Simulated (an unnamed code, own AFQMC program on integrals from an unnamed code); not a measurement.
**GaSiH₂ (quartet): AFQMC on the coupled-cluster ladder at scale of all distances = 2.022, cc-pVDZ**

How near does AFQMC come to the top of the ladder for GaSiH₂ (quartet)?

Method: cc-pVDZ, frozen cores; program: unnamed code, Gaussian basis, and an in-house AFQMC program on its integrals; all values are calculated.

To be run: PBE (unrestricted); r2SCAN (unrestricted); PBE0 (unrestricted); B3LYP (unrestricted); wB97M-V (unrestricted); B2PLYP (unrestricted); CCSD(T) on ROHF; CCSDT(Q) on ROHF; Phaseless AFQMC, CISD trial on ROHF; Phaseless AFQMC, single-determinant trial on ROHF; CCSD(T) on UHF; CCSDT(Q) on UHF; Phaseless AFQMC, CISD trial on UHF; Phaseless AFQMC, single-determinant trial on UHF.

5 further runs of the same task are left out: 5 that didn't finish. Runs told in other sessions of the task aren't counted.

## Step 1: The geometry

The geometry derives from a PBE0/def2-TZVP stationary point (not a proven minimum). All distances are scaled together. No spin-orbit coupling is included. The filled d shell of Ga may be among the frozen orbitals whatever the setting's name suggests.

4 atoms, charge 0, spin multiplicity 4.

Atoms are counted from 1 here; the program's logs count them from 0.

No contacts short enough for the rule that draws bonds.

As a file:

```xyz
4
charge 0, multiplicity 4
Si    0.00000    0.00000    3.51508
Ga    0.00000    0.00000   -1.33813
H     0.00000   -2.85739   -2.69095
H     0.00000    2.85739   -2.69095
```

## Step 2: PBE (unrestricted)

Contents of in.yaml:

```yaml
crystal:
  periodic: [false, false, false]
  atoms:
    - {symbol: Si, position_ang: [0.000000, 0.000000, 3.515083]}
    - {symbol: Ga, position_ang: [0.000000, 0.000000, -1.338127]}
    - {symbol: H, position_ang: [0.000000, -2.857395, -2.690948]}
    - {symbol: H, position_ang: [0.000000, 2.857395, -2.690948]}
basis:
  gaussian: {orbitals: cc-pVDZ}
magnetization: {spin_polarized: true, initial_magnetization: 3}
hamiltonian: {xc: {name: PBE}}
output: {orbitals: {seedname: orbitals}}
```

On the command line:

```bash
> dft run in.yaml --threads 1 --pin off --events-out ev --progress --plain --max-ram 1382MiB
```

The program printed:

```text
Functional definition: PBE
  name "PBE"
  cite "Perdew, Burke & Ernzerhof, Phys. Rev. Lett. 77, 3865 (1996) doi:10.1103/PhysRevLett.77.3865"
  parent pbe
  parameter kappa = 0.804
  parameter beta = 0.06672455060314922
  exchange = pbe_x(kappa = kappa, mu = beta*pi^2/3)
  correlation = pbe_c(beta = beta)
595 factors; integrals over basis functions are off by at most 3.3e-4 eV
mean field evaluation 1: about -60264.4372 eV, gradient 1.1e1 eV
mean field evaluation 2: about -60247.5124 eV, gradient 2.4e1 eV
mean field evaluation 4: about -60266.0923 eV, gradient 1.9e0 eV
mean field evaluation 8: about -60266.1622 eV, gradient 2.2e-1 eV
mean field evaluation 16: about -60266.1632 eV, gradient 7.3e-5 eV
mean field evaluation 32: about -60266.1762 eV, gradient 7.2e-4 eV
mean field evaluation 64: about -60265.7493 eV, gradient 2.0e-5 eV
mean field evaluation 96: about -60265.7571 eV, gradient 8.6e-4 eV
mean field evaluation 128: about -60266.1273 eV, gradient 1.7e0 eV
mean field evaluation 160: about -60265.7493 eV, gradient 6.2e-3 eV
mean field -60266.17618153 eV, -2214.7411247897 hartree, gradient 4.5e-6 eV, S^2 3.942936; 16 other end points of the search recorded, 0 dependent functions left out
reference -60266.17622811 eV, -2214.7411265017 hartree; 25, 22 occupied and 30, 33 virtual orbitals, 595 factors
Total energy: -60266.17622811 eV, -2214.7411265017 hartree
```

Wall time 25 s (1 thread of Intel Xeon Platinum 8259CL at 2.50GHz (Skylake/Cascade Lake), shared host).

From the report: ⟨S²⟩ of the determinant 3.943 (pure quartet: 3.75).

## Step 3: r2SCAN (unrestricted)

Changes to in.yaml since step 2:

```diff
@@ -10,3 +10,2 @@
 magnetization: {spin_polarized: true, initial_magnetization: 3}
-hamiltonian: {xc: {name: PBE}}
-output: {orbitals: {seedname: orbitals}}
+hamiltonian: {xc: {name: r2SCAN}}
```

Same command.

The program printed, cut to the lines that bear on the results:

```text
Functional definition: r2SCAN
  name "r2SCAN"
  cite "Furness, Kaplan, Ning, Perdew & Sun, J. Phys. Chem. Lett. 11, 8208 (2020) doi:10.1021/acs.jpclett.0c02405"
  cite "Furness, Kaplan, Ning, Perdew & Sun, J. Phys. Chem. Lett. 11, 9248 (2020) doi:10.1021/acs.jpclett.0c03077"
  parent r2scan
[...]
595 factors; integrals over basis functions are off by at most 3.3e-4 eV
[...]
mean field -60276.91388502 eV, -2215.1357281147 hartree, gradient 8.0e-6 eV, S^2 4.157516; 18 other end points of the search recorded, 0 dependent functions left out
reference -60276.91390159 eV, -2215.1357287238 hartree; 25, 22 occupied and 30, 33 virtual orbitals, 595 factors
Total energy: -60276.91390159 eV, -2215.1357287238 hartree
```

Run time: 57 s. Hardware: 1 thread of Intel Xeon Platinum 8259CL at 2.50GHz (Skylake/Cascade Lake), shared host.

From the report: ⟨S²⟩ of the determinant 4.158 (pure quartet: 3.75).

## Step 4: PBE0 (unrestricted)

Changes to in.yaml since step 3:

```diff
@@ -10,2 +10,3 @@
 magnetization: {spin_polarized: true, initial_magnetization: 3}
-hamiltonian: {xc: {name: r2SCAN}}
+hamiltonian: {xc: {name: PBE0}}
+output: {orbitals: {seedname: orbitals}}
```

Launched as before.

The program printed, cut to the lines that bear on the results:

```text
Functional definition: PBE0
  name "PBE0"
  cite "Adamo & Barone, J. Chem. Phys. 110, 6158 (1999) doi:10.1063/1.478522"
  cite "Perdew, Burke & Ernzerhof, Phys. Rev. Lett. 77, 3865 (1996) doi:10.1103/PhysRevLett.77.3865"
  parent pbe
[...]
595 factors; integrals over basis functions are off by at most 3.3e-4 eV
[...]
mean field -60267.79338471 eV, -2214.8005559105 hartree, gradient 6.2e-6 eV, S^2 4.136333; 4 other end points of the search recorded, 0 dependent functions left out
reference -60267.79342018 eV, -2214.8005572139 hartree; 25, 22 occupied and 30, 33 virtual orbitals, 595 factors
Total energy: -60267.79342018 eV, -2214.8005572139 hartree
```

Wall time 9.5 s (1 thread of Intel Xeon Platinum 8259CL at 2.50GHz (Skylake/Cascade Lake), shared host).

From the report: ⟨S²⟩ of the determinant 4.136 (pure quartet: 3.75).

## Step 5: B3LYP (unrestricted)

Changes to in.yaml since step 4:

```diff
@@ -10,3 +10,2 @@
 magnetization: {spin_polarized: true, initial_magnetization: 3}
-hamiltonian: {xc: {name: PBE0}}
-output: {orbitals: {seedname: orbitals}}
+hamiltonian: {xc: {name: B3LYP}}
```

Launched as before.

The program printed, cut to the lines that bear on the results:

```text
Functional definition: B3LYP
  name "B3LYP"
  cite "Stephens, Devlin, Chabalowski & Frisch, J. Phys. Chem. 98, 11623 (1994) doi:10.1021/j100096a001"
  cite "Becke, Phys. Rev. A 38, 3098 (1988) doi:10.1103/PhysRevA.38.3098"
  cite "Lee, Yang & Parr, Phys. Rev. B 37, 785 (1988) doi:10.1103/PhysRevB.37.785"
  cite "Vosko, Wilk & Nusair, Can. J. Phys. 58, 1200 (1980) doi:10.1139/p80-159"
[...]
595 factors; integrals over basis functions are off by at most 3.3e-4 eV
[...]
mean field -60280.42324038 eV, -2215.2646945455 hartree, gradient 4.1e-6 eV, S^2 4.025640; 13 other end points of the search recorded, 0 dependent functions left out
reference -60280.42353297 eV, -2215.2647052982 hartree; 25, 22 occupied and 30, 33 virtual orbitals, 595 factors
Total energy: -60280.42353297 eV, -2215.2647052982 hartree
```

It took 22 s on 1 thread of Intel Xeon Platinum 8259CL at 2.50GHz (Skylake/Cascade Lake), shared host.

From the report: ⟨S²⟩ of the determinant 4.026 (pure quartet: 3.75).

## Step 6: wB97M-V (unrestricted)

Changes to in.yaml since step 5:

```diff
@@ -10,2 +10,3 @@
 magnetization: {spin_polarized: true, initial_magnetization: 3}
-hamiltonian: {xc: {name: B3LYP}}
+hamiltonian: {xc: {name: wB97M-V}}
+output: {orbitals: {seedname: orbitals}}
```

Same command.

The program printed, cut to the lines that bear on the results:

```text
Functional definition: wB97M-V
  name "wB97M-V"
  cite "Mardirossian & Head-Gordon, J. Chem. Phys. 144, 214110 (2016) doi:10.1063/1.4952647"
  cite "Becke, J. Chem. Phys. 107, 8554 (1997) doi:10.1063/1.475007"
  cite "Vydrov & Van Voorhis, J. Chem. Phys. 133, 244103 (2010) doi:10.1063/1.3521275"
  # Of w^i u^j: cxij and so on, Table III.
[...]
  gx(w, u) = 1 - cx + cx01*u + cx10*w
  gss(w, u) = css00 + css04*u^4 + css10*w + css20*w^2 + css43*w^4*u^3
  gos(w, u) = cos00 + cos10*w + (cos20 + cos21*u)*w^2 + (cos60 + cos61*u)*w^6
[...]
      + integral(e_c_pw_mod_opposite_spin*gos(b97_w_opposite, b97_u_opposite)) + vv10(b, c)
595 factors; integrals over basis functions are off by at most 3.3e-4 eV
185 factors; integrals over basis functions are off by at most 4.1e-5 eV
[...]
mean field -60274.23242238 eV, -2215.0371861804 hartree, gradient 4.7e-6 eV, S^2 4.194870; 4 other end points of the search recorded, 0 dependent functions left out
reference -60274.23247067 eV, -2215.0371879548 hartree; 25, 22 occupied and 30, 33 virtual orbitals, 595 factors
Total energy: -60274.23247067 eV, -2215.0371879548 hartree
```

It took 53 s on 1 thread of Intel Xeon Platinum 8259CL at 2.50GHz (Skylake/Cascade Lake), shared host; peak memory 0.28 GiB.

From the report: ⟨S²⟩ of the determinant 4.195 (pure quartet: 3.75).

## Step 7: B2PLYP (unrestricted)

Changes to in.yaml since step 6:

```diff
@@ -10,3 +10,3 @@
 magnetization: {spin_polarized: true, initial_magnetization: 3}
-hamiltonian: {xc: {name: wB97M-V}}
-output: {orbitals: {seedname: orbitals}}
+hamiltonian: {xc: {name: B2PLYP}}
+correlation: {electrons: outside_noble_gas}
```

Launched as before.

The program printed, cut to the lines that bear on the results:

```text
Functional definition: B2PLYP
  name "B2PLYP"
  cite "Grimme, J. Chem. Phys. 124, 034108 (2006) doi:10.1063/1.2148954"
  cite "Becke, Phys. Rev. A 38, 3098 (1988) doi:10.1103/PhysRevA.38.3098"
  cite "Lee, Yang & Parr, Phys. Rev. B 37, 785 (1988) doi:10.1103/PhysRevB.37.785"
[...]
595 factors; integrals over basis functions are off by at most 3.3e-4 eV
[...]
mean field -60262.54624632 eV, -2214.6077271314 hartree, gradient 8.9e-6 eV, S^2 4.272666; 13 other end points of the search recorded, 0 dependent functions left out
19 core orbitals not correlated: weight in the atoms' cores, before any rotation towards them, 1.000 or more for the frozen orbitals, at most 0.000 for the correlated occupied ones
reference -60262.54643318 eV, -2214.6077339985 hartree; 6, 3 occupied and 30, 33 virtual orbitals, 595 factors
second order -3.01761099 eV of doubles, -0.00000000 eV of singles
Total energy: -60263.36118815 eV, -2214.6376756913 hartree
```

It took 20 s on 1 thread of Intel Xeon Platinum 8259CL at 2.50GHz (Skylake/Cascade Lake), shared host.

From the report: ⟨S²⟩ of the determinant 4.273 (pure quartet: 3.75). The determinant of B2PLYP (⟨S²⟩ 4.27) is far from a pure spin state, so its energy mixes those of several spin states; that is harmless only where they are near-degenerate.

## Step 8: CCSD(T) on ROHF

Changes to in.yaml since step 7:

```diff
@@ -9,4 +9,3 @@
   gaussian: {orbitals: cc-pVDZ}
-magnetization: {spin_polarized: true, initial_magnetization: 3}
-hamiltonian: {xc: {name: B2PLYP}}
-correlation: {electrons: outside_noble_gas}
+magnetization: {spin_polarized: false, initial_magnetization: 3}
+correlation: {method: ccsd_t, electrons: outside_noble_gas, hamiltonian_folder: ham}
```

The command is unchanged.

The program printed, cut to the lines that bear on the results:

```text
Functional definition: HF
  name "HF"
  cite "Fock, Z. Phys. 61, 126 (1930) doi:10.1007/BF01340294"
  parent pbe
[...]
595 factors; integrals over basis functions are off by at most 3.3e-4 eV
[...]
mean field -60219.12438871 eV, -2213.0120032966 hartree, gradient 2.4e-6 eV, S^2 3.750000; 43 other end points of the search recorded, 0 dependent functions left out
[...]
determinant -60219.12438871 eV, -2213.0120032966 hartree, with singles and doubles -60223.40802312 eV, -2213.1694239577 hartree
determinant -60219.11363357 eV, -2213.0116080525 hartree, with singles and doubles -60223.39937084 eV, -2213.1691059921 hartree
determinant -60219.04833948 eV, -2213.0092085388 hartree, with singles and doubles -60223.36324847 eV, -2213.1677785193 hartree
determinant -60218.17484373 eV, -2212.9771081620 hartree, with singles and doubles -60221.77695158 eV, -2213.1094831841 hartree
[...]
determinant -60217.40652135 eV, -2212.9488728355 hartree, with singles and doubles -60223.45581429 eV, -2213.1711802506 hartree
determinant -60217.40652135 eV, -2212.9488728355 hartree, with singles and doubles -60223.43825928 eV, -2213.1705351159 hartree
unrestricted determinant -60220.17384474 eV, -2213.0505700942 hartree, S^2 4.5336
19 core orbitals not correlated: weight in the atoms' cores, before any rotation towards them, 1.000 or more for the frozen orbitals, at most 0.000 for the correlated occupied ones
reference -60218.12262771 eV, -2212.9751892588 hartree; 6, 3 occupied and 30, 33 virtual orbitals, 595 factors
second order -3.21610437 eV of doubles, -0.46447962 eV of singles
cycle   1  -3.70333600 eV  change    -1.2e0 eV  update   1.3e-1
[...]
cycle  24  -5.30641908 eV  change    1.4e-7 eV  update   2.2e-6
perturbative correction -0.18881252 eV, -0.0069387323 hartree
WARN: these amplitudes may be one of several solutions (largest doubles amplitude 0.25, level shift 7.19 eV)
Total energy: -60223.61785932 eV, -2213.1771352956 hartree
```

Wall time 82 s (1 thread of Intel Xeon Platinum 8259CL at 2.50GHz (Skylake/Cascade Lake), shared host).

From the report: correlation -5.4952 eV; T1 0.100; largest double amplitude 0.25. The report flags that the cluster equations may have other roots.

This run also writes the integrals to the folder ham.

## Step 9: CCSDT(Q) on ROHF

Changes to in.yaml since step 8:

```diff
@@ -10,2 +10,2 @@
 magnetization: {spin_polarized: false, initial_magnetization: 3}
-correlation: {method: ccsd_t, electrons: outside_noble_gas, hamiltonian_folder: ham}
+correlation: {method: ccsdt_q, electrons: outside_noble_gas}
```

The command is unchanged.

The program printed, cut to the lines that bear on the results:

```text
Functional definition: HF
  name "HF"
  cite "Fock, Z. Phys. 61, 126 (1930) doi:10.1007/BF01340294"
  parent pbe
[...]
1010 factors; integrals over basis functions are off by at most 1.7e-7 eV
[...]
mean field -60219.12440703 eV, -2213.0120039698 hartree, gradient 2.6e-9 eV, S^2 3.750000; 42 other end points of the search recorded, 0 dependent functions left out
[...]
determinant -60219.12440703 eV, -2213.0120039698 hartree, with singles and doubles -60223.40806318 eV, -2213.1694254296 hartree
determinant -60219.11365245 eV, -2213.0116087462 hartree, with singles and doubles -60223.39941669 eV, -2213.1691076770 hartree
determinant -60219.04835880 eV, -2213.0092092487 hartree, with singles and doubles -60223.36329572 eV, -2213.1677802559 hartree
determinant -60218.17490704 eV, -2212.9771104888 hartree, with singles and doubles -60221.77702364 eV, -2213.1094858323 hartree
[...]
determinant -60217.40655506 eV, -2212.9488740743 hartree, with singles and doubles -60223.45584013 eV, -2213.1711812003 hartree
determinant -60217.40655506 eV, -2212.9488740743 hartree, with singles and doubles -60223.43829068 eV, -2213.1705362699 hartree
unrestricted determinant -60220.17386553 eV, -2213.0505708585 hartree, S^2 4.5336
19 core orbitals not correlated: weight in the atoms' cores, before any rotation towards them, 1.000 or more for the frozen orbitals, at most 0.000 for the correlated occupied ones
reference -60218.12264647 eV, -2212.9751899483 hartree; 6, 3 occupied and 30, 33 virtual orbitals, 1010 factors
second order -3.21615902 eV of doubles, -0.46447575 eV of singles
cycle   1  -3.70338084 eV  change    -1.2e0 eV  update   1.3e-1
[...]
cycle  45  -5.54674424 eV  change   -5.7e-7 eV  update   3.7e-7
perturbative correction -0.01183848 eV, -0.0004350562 hartree
WARN: these amplitudes may be one of several solutions (largest doubles amplitude 0.30, level shift 7.19 eV)
Total energy: -60223.68122920 eV, -2213.1794640957 hartree
```

It took 3 min on 1 thread of Intel Xeon Platinum 8259CL at 2.50GHz (Skylake/Cascade Lake), shared host; peak memory 0.41 GiB.

From the report: correlation -5.5586 eV; T1 0.091; largest double amplitude 0.30. The report flags that the cluster equations may have other roots.

## Step 10: Phaseless AFQMC, CISD trial on ROHF

It reads the integrals that the CCSD(T) run on this determinant wrote.

On the command line:

```bash
> afqmc ham --method phaseless --trial cisd --walkers 60 --populations 1 --least-time 40 --time-step 0.005 --steps-per-block 50 --equilibration-blocks 40 --max-blocks 300 --target-error 0.00072 --factor-cut 1e-05 --start spin_pure --seed 5810 --release-times 0.24,0.51,0.99,1.62,2.4 --release-step 0.03 --release-every 4 --taylor-order 6
```

The program printed:

```text
orbitals 36  electrons 6 3  factors 216 of 595
reference energy -2212.97518926 Eh
CCSD correlation -0.19500739 Eh in 21 cycles, weight of the determinant in the CISD state 0.6704
energy of the start -2213.170197 Eh
 block  time / (1/Eh)  mean weight  energy / Eh
     1     0.250  0.9992  -2213.166515
     2     0.500  0.9989  -2213.165177
     3     0.750  0.9991  -2213.164712
     4     1.000  0.9988  -2213.167425
     5     1.250  0.9995  -2213.166230
     6     1.500  0.9995  -2213.166741
     7     1.750  0.9999  -2213.168184
     8     2.000  0.9986  -2213.169501
     9     2.250  1.0017  -2213.173042
    10     2.500  1.0013  -2213.171350
    13     3.250  0.9999  -2213.173028
    19     4.750  1.0002  -2213.174086
    25     6.250  1.0013  -2213.174181
    31     7.750  1.0010  -2213.170119
    37     9.250  1.0016  -2213.171261
    43    10.750  1.0004  -2213.167407
    49    12.250  1.0002  -2213.182522
    55    13.750  1.0014  -2213.173536
    61    15.250  0.9998  -2213.175219
    67    16.750  0.9992  -2213.169390
    73    18.250  0.9999  -2213.171857
    79    19.750  1.0019  -2213.167090
    85    21.250  0.9996  -2213.172335
    91    22.750  1.0001  -2213.163854
    97    24.250  0.9984  -2213.170911
   103    25.750  1.0001  -2213.170951
   109    27.250  0.9989  -2213.180711
   115    28.750  1.0022  -2213.175821
   121    30.250  1.0007  -2213.163151
   127    31.750  0.9999  -2213.175905
   133    33.250  0.9997  -2213.181391
   139    34.750  0.9990  -2213.180695
   145    36.250  1.0000  -2213.183159
   151    37.750  1.0018  -2213.171687
   157    39.250  1.0004  -2213.165166
   163    40.750  0.9919  -2213.161314
   169    42.250  0.9977  -2213.170603
   175    43.750  0.9998  -2213.170348
   181    45.250  1.0002  -2213.170968
   187    46.750  1.0007  -2213.170588
   193    48.250  1.0019  -2213.180140
   199    49.750  0.9988  -2213.165879
   205    51.250  0.9993  -2213.168223
   211    52.750  0.9981  -2213.172118
   217    54.250  1.0013  -2213.178949
   223    55.750  0.9996  -2213.165990
   229    57.250  0.9988  -2213.164986
   235    58.750  1.0002  -2213.170014
blocks merged  error / Eh  count
     1  0.000370  200
     2  0.000452  100
     4  0.000585  50
     8  0.000653  25
    16  0.000685  12
released: time / (1/Eh)  energy / Eh  error  mean overlap
  0.24  -2213.172392  0.000735  0.9923
  0.51  -2213.173250  0.000700  1.0012
  0.99  -2213.174362  0.000771  1.0050
  1.62  -2213.174567  0.000929  1.0056
  2.40  -2213.176481  0.001148  1.0018
energy -2213.172343 +/- 0.000653 Eh
```

Energy -60223.4875 ± 0.0178 eV. Caveats: constraint bias not in the error; other roots.

## Step 11: Phaseless AFQMC, single-determinant trial on ROHF

It reads the integrals that the CCSD(T) run on this determinant wrote.

On the command line:

```bash
> afqmc ham --method phaseless --trial hf --walkers 120 --populations 1 --least-time 40 --time-step 0.005 --steps-per-block 20 --equilibration-blocks 160 --max-blocks 600 --target-error 0.00216 --factor-cut 1e-05 --start spin_pure --seed 1892 --taylor-order 6
```

The program printed:

```text
orbitals 36  electrons 6 3  factors 216 of 595
reference energy -2212.97518926 Eh
CCSD correlation -0.19500739 Eh in 21 cycles, weight of the determinant in the CISD state 0.6704
energy of the start -2212.975189 Eh
 block  time / (1/Eh)  mean weight  energy / Eh
     1     0.100  0.9998  -2212.991970
     2     0.200  1.0004  -2213.004349
     3     0.300  1.0000  -2213.017627
     4     0.400  1.0009  -2213.028290
     5     0.500  1.0021  -2213.037211
     6     0.600  1.0005  -2213.044172
     7     0.700  1.0001  -2213.052074
     8     0.800  1.0011  -2213.059283
     9     0.900  0.9999  -2213.064599
    10     1.000  1.0010  -2213.076191
    17     1.700  0.9987  -2213.107122
    33     3.300  0.9992  -2213.115412
    49     4.900  1.0014  -2213.141205
    65     6.500  0.9995  -2213.139862
    81     8.100  1.0012  -2213.157059
    97     9.700  1.0006  -2213.136048
   113    11.300  0.9997  -2213.146277
   129    12.900  1.0002  -2213.131098
   145    14.500  0.9999  -2213.138157
   161    16.100  0.9995  -2213.169902
   177    17.700  1.0002  -2213.137457
   193    19.300  0.9990  -2213.145433
   209    20.900  0.9988  -2213.122925
   225    22.500  0.9978  -2213.136492
   241    24.100  1.0006  -2213.153371
   257    25.700  0.9986  -2213.095150
   273    27.300  1.0006  -2213.113803
   289    28.900  1.0009  -2213.134053
   305    30.500  0.9994  -2213.159158
   321    32.100  0.9991  -2213.177193
   337    33.700  1.0012  -2213.134245
   353    35.300  0.9990  -2213.119722
   369    36.900  1.0014  -2213.134819
   385    38.500  0.9991  -2213.157628
   401    40.100  1.0015  -2213.172345
   417    41.700  0.9991  -2213.115807
   433    43.300  1.0013  -2213.156314
   449    44.900  1.0012  -2213.135398
   465    46.500  0.9989  -2213.142539
   481    48.100  1.0001  -2213.156520
   497    49.700  1.0004  -2213.154515
   513    51.300  0.9997  -2213.174882
   529    52.900  1.0018  -2213.156482
   545    54.500  1.0000  -2213.147940
   561    56.100  0.9995  -2213.153488
   577    57.700  1.0000  -2213.119601
   593    59.300  1.0003  -2213.142055
   609    60.900  1.0005  -2213.172733
   625    62.500  1.0002  -2213.146973
   641    64.100  1.0003  -2213.147783
   657    65.700  0.9988  -2213.163635
blocks merged  error / Eh  count
     1  0.000697  500
     2  0.000941  250
     4  0.001264  125
     8  0.001677  62
    16  0.002117  31
    32  0.002684  15
energy -2213.146679 +/- 0.002117 Eh
```

Energy -60222.7891 ± 0.0576 eV. The run doesn't count as converged. Caveats: constraint bias not in the error; error not settled; other roots. The error still grows with block length (0.0456 to 0.0730 eV), so the bar may be too small.

(Continued in part 2 of 2.)
